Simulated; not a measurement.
**GaS₂ (quartet): relaxing a cheap start**

Where does this start of GaS₂ (quartet) end when it is relaxed?

Program: an electronic-structure code, Gaussian basis. Level of theory: UKS PBE0/def2-TZVP. These are calculated values, not measurements.

## (1) Where the work starts

3 atoms, charge 0, spin multiplicity 4.

Atoms are counted from 1 here; the program's logs count them from 0.

Bond lengths: S1–Ga2 2.306 Å, Ga2–S3 2.306 Å. Angles: S1–Ga2–S3 88.8°.

As a file:

```xyz
3
GaS2
S    -1.61126   -0.86142   -0.00761
Ga   -0.00150    0.78952    0.00660
S     1.61451   -0.85532   -0.00673
```

The start was built by rule and, where that kept it together, relaxed with GFN2-xTB. Sticks and bond lists go by distance. No spin-orbit coupling is included. 

## (2) The run

Input file in.yaml:

```yaml
crystal:
  periodic: [false, false, false]
  atoms:
    - {symbol: S, position_ang: [-1.611255, -0.861425, -0.007614]}
    - {symbol: Ga, position_ang: [-0.001495, 0.789518, 0.006596]}
    - {symbol: S, position_ang: [1.614505, -0.855324, -0.006729]}
basis:
  gaussian: {orbitals: def2-TZVP}
magnetization: {spin_polarized: true, initial_magnetization: 3}
hamiltonian: {xc: pbe0}
relax: {f_tol: 0.004, max_steps: 80}
```

Launch:

```bash
> dft run in.yaml --threads 1 --pin off --events-out ev --progress --plain --max-ram 2176MiB
```

Log:

```text
Functional definition: PBE0
  name "PBE0"
  cite "Adamo & Barone, J. Chem. Phys. 110, 6158 (1999) doi:10.1063/1.478522"
  cite "Perdew, Burke & Ernzerhof, Phys. Rev. Lett. 77, 3865 (1996) doi:10.1103/PhysRevLett.77.3865"
  parent pbe
  parameter a = 0.25
  parameter kappa = 0.804
  parameter beta = 0.06672455060314922
  exchange = (1 - a)*pbe_x(kappa = kappa, mu = beta*pi^2/3) + a*exact_x
  correlation = pbe_c(beta = beta)
822 factors; integrals over basis functions are off by at most 1.9e-4 eV
mean field evaluation 1: about -74032.4048 eV, gradient 1.6e1 eV
mean field evaluation 2: about -74031.0476 eV, gradient 2.5e1 eV
mean field evaluation 4: about -74033.5582 eV, gradient 8.1e-1 eV
mean field evaluation 8: about -74033.5961 eV, gradient 2.7e-2 eV
mean field evaluation 16: about -74033.5962 eV, gradient 2.8e-4 eV
mean field evaluation 32: about -74033.6264 eV, gradient 2.2e-2 eV
mean field evaluation 64: about -74033.5962 eV, gradient 3.2e-4 eV
mean field -74033.62636390 eV, -2720.6855870790 hartree, gradient 5.0e-9 eV, S^2 3.774379; 7 other end points of the search recorded, 0 dependent functions left out
the calculation of the forces begins
reference -74033.62638564 eV, -2720.6855878778 hartree; 33, 30 occupied and 89, 92 virtual orbitals, 822 factors
WARN: the results are in doubt because the forces break the atoms' symmetry
relax step   1: F+E_penalty+E_count = -74033.62636390 eV  Δ(F+E_penalty+E_count) = +0.000e0 eV  max|allowed force component| = 1.100e0 eV/Å  Δτ_max = 0.0000 Å  (351 SCF iters, accepted)
these checks for a lower state are left out or cut short: starts, cluster_reference, orbital_swaps, neighbouring_geometries, increment
822 factors; integrals over basis functions are off by at most 3.7e-4 eV
mean field evaluation 96: about -74033.7668 eV, gradient 1.4e-3 eV
mean field -74033.76678596 eV, -2720.6907474945 hartree, gradient 8.5e-7 eV, S^2 3.779327; 0 other end points of the search recorded, 0 dependent functions left out
the calculation of the forces begins
reference -74033.76680732 eV, -2720.6907482794 hartree; 33, 30 occupied and 89, 92 virtual orbitals, 822 factors
relax step   2: F+E_penalty+E_count = -74033.76678596 eV  Δ(F+E_penalty+E_count) = -1.404e-1 eV  max|allowed force component| = 5.006e-1 eV/Å  Δτ_max = 0.1209 Å  (129 SCF iters, accepted)
these checks for a lower state are left out or cut short: starts, cluster_reference, orbital_swaps, neighbouring_geometries, increment
822 factors; integrals over basis functions are off by at most 6.5e-4 eV
mean field -74033.74896978 eV, -2720.6900927618 hartree, gradient 1.1e-5 eV, S^2 3.775867; 0 other end points of the search recorded, 0 dependent functions left out
the calculation of the forces begins
reference -74033.74899126 eV, -2720.6900935516 hartree; 33, 30 occupied and 89, 92 virtual orbitals, 822 factors
relax step   3: F+E_penalty+E_count = -74033.74896978 eV  Δ(F+E_penalty+E_count) = +1.782e-2 eV  max|allowed force component| = 9.672e-1 eV/Å  Δτ_max = 0.1964 Å  (55 SCF iters, rejected (line search))
these checks for a lower state are left out or cut short: starts, cluster_reference, orbital_swaps, neighbouring_geometries, increment
822 factors; integrals over basis functions are off by at most 5.6e-4 eV
mean field -74033.81291906 eV, -2720.6924428547 hartree, gradient 2.6e-5 eV, S^2 3.778611; 0 other end points of the search recorded, 0 dependent functions left out
the calculation of the forces begins
reference -74033.81294039 eV, -2720.6924436385 hartree; 33, 30 occupied and 89, 92 virtual orbitals, 822 factors
relax step   4: F+E_penalty+E_count = -74033.81291906 eV  Δ(F+E_penalty+E_count) = -4.613e-2 eV  max|allowed force component| = 1.386e-1 eV/Å  Δτ_max = 0.0949 Å  (63 SCF iters, accepted)
these checks for a lower state are left out or cut short: starts, cluster_reference, orbital_swaps, neighbouring_geometries, increment
822 factors; integrals over basis functions are off by at most 5.8e-4 eV
mean field evaluation 128: about -74033.7657 eV, gradient 8.1e-1 eV
mean field -74033.81511470 eV, -2720.6925235431 hartree, gradient 2.6e-5 eV, S^2 3.778796; 0 other end points of the search recorded, 0 dependent functions left out
the calculation of the forces begins
reference -74033.81513605 eV, -2720.6925243274 hartree; 33, 30 occupied and 89, 92 virtual orbitals, 822 factors
relax step   5: F+E_penalty+E_count = -74033.81511470 eV  Δ(F+E_penalty+E_count) = -2.196e-3 eV  max|allowed force component| = 3.447e-2 eV/Å  Δτ_max = 0.0141 Å  (57 SCF iters, accepted)
these checks for a lower state are left out or cut short: starts, cluster_reference, orbital_swaps, neighbouring_geometries, increment
822 factors; integrals over basis functions are off by at most 5.8e-4 eV
mean field -74033.81517793 eV, -2720.6925258665 hartree, gradient 2.0e-5 eV, S^2 3.778685; 0 other end points of the search recorded, 0 dependent functions left out
the calculation of the forces begins
reference -74033.81519926 eV, -2720.6925266507 hartree; 33, 30 occupied and 89, 92 virtual orbitals, 822 factors
relax step   6: F+E_penalty+E_count = -74033.81517793 eV  Δ(F+E_penalty+E_count) = -6.322e-5 eV  max|allowed force component| = 1.144e-2 eV/Å  Δτ_max = 0.0022 Å  (50 SCF iters, accepted)
these checks for a lower state are left out or cut short: starts, cluster_reference, orbital_swaps, neighbouring_geometries, increment
822 factors; integrals over basis functions are off by at most 5.8e-4 eV
mean field -74033.81518309 eV, -2720.6925260565 hartree, gradient 2.2e-5 eV, S^2 3.778708; 0 other end points of the search recorded, 0 dependent functions left out
the calculation of the forces begins
reference -74033.81520444 eV, -2720.6925268407 hartree; 33, 30 occupied and 89, 92 virtual orbitals, 822 factors
relax step   7: F+E_penalty+E_count = -74033.81518309 eV  Δ(F+E_penalty+E_count) = -5.169e-6 eV  max|allowed force component| = 5.441e-4 eV/Å  Δτ_max = 0.0007 Å  (46 SCF iters, accepted)
822 factors; integrals over basis functions are off by at most 5.8e-4 eV
mean field evaluation 160: about -74033.8150 eV, gradient 1.3e-1 eV
mean field -74033.81518309 eV, -2720.6925260565 hartree, gradient 2.2e-5 eV, S^2 3.778708; 5 other end points of the search recorded, 0 dependent functions left out
the calculation of the forces begins
reference -74033.81520444 eV, -2720.6925268407 hartree; 33, 30 occupied and 89, 92 virtual orbitals, 822 factors
Total energy: -74033.81520444 eV, -2720.6925268407 hartree
Atom 0 at    -1.398690    -0.882113    -0.007732 Å, force     0.000363     0.000392     0.000003 eV/Å
Atom 1 at    -0.000438     0.834437     0.006972 Å, force    -0.000194    -0.000544    -0.000005 eV/Å
Atom 2 at     1.400883    -0.879555    -0.006987 Å, force    -0.000169     0.000153     0.000001 eV/Å
Dipole moment:    -0.000425     0.439678     0.003673 e Å
```

It took 2.2 min on 1 thread of Arm Neoverse V1, shared host; peak memory 0.39 GiB.

The steps of the relaxation: (the energy doesn't fall at every step)

| step | energy from step 1 (eV) | largest force component (eV/Å) |
| --- | --- | --- |
| 1 | 0.0000 | 1.1002 |
| 2 | -0.1404 | 0.5006 |
| 3 | -0.1226 | 0.9672 |
| 4 | -0.1866 | 0.1386 |
| 5 | -0.1888 | 0.0345 |
| 6 | -0.1888 | 0.0114 |
| 7 | -0.1888 | 0.0005 |

Distances of close pairs at the start and the end, largest changes first:

| bond | before (Å) | after (Å) | change (Å) |
| --- | --- | --- | --- |
| Ga2–S3 | 2.306 | 2.214 | -0.092 |
| S1–Ga2 | 2.306 | 2.214 | -0.092 |

Mulliken charges at the end point, from the report:

| atom | value (e) |
| --- | --- |
| S1 | -0.15 |
| Ga2 | 0.31 |
| S3 | -0.15 |

At the end: Bond lengths: S1–Ga2 2.214 Å, Ga2–S3 2.214 Å. Angles: S1–Ga2–S3 78.4°.

## (3) Outcome

| quantity | value |
| --- | --- |
| steps | 7 |
| energy gained | 0.189 eV |
| shift from the start (rms) | 0.177 Å |
| total energy | -74033.8152 eV |
| dipole moment | 2.11 D |
| ⟨S²⟩ | 3.779 |

In words: The bonds of the start are those of the end. Ga2–S3 went from 2.306 to 2.214 Å. No vibrations were run, so this is a stationary point, not a proven minimum, and this spin need not be the ground state's.
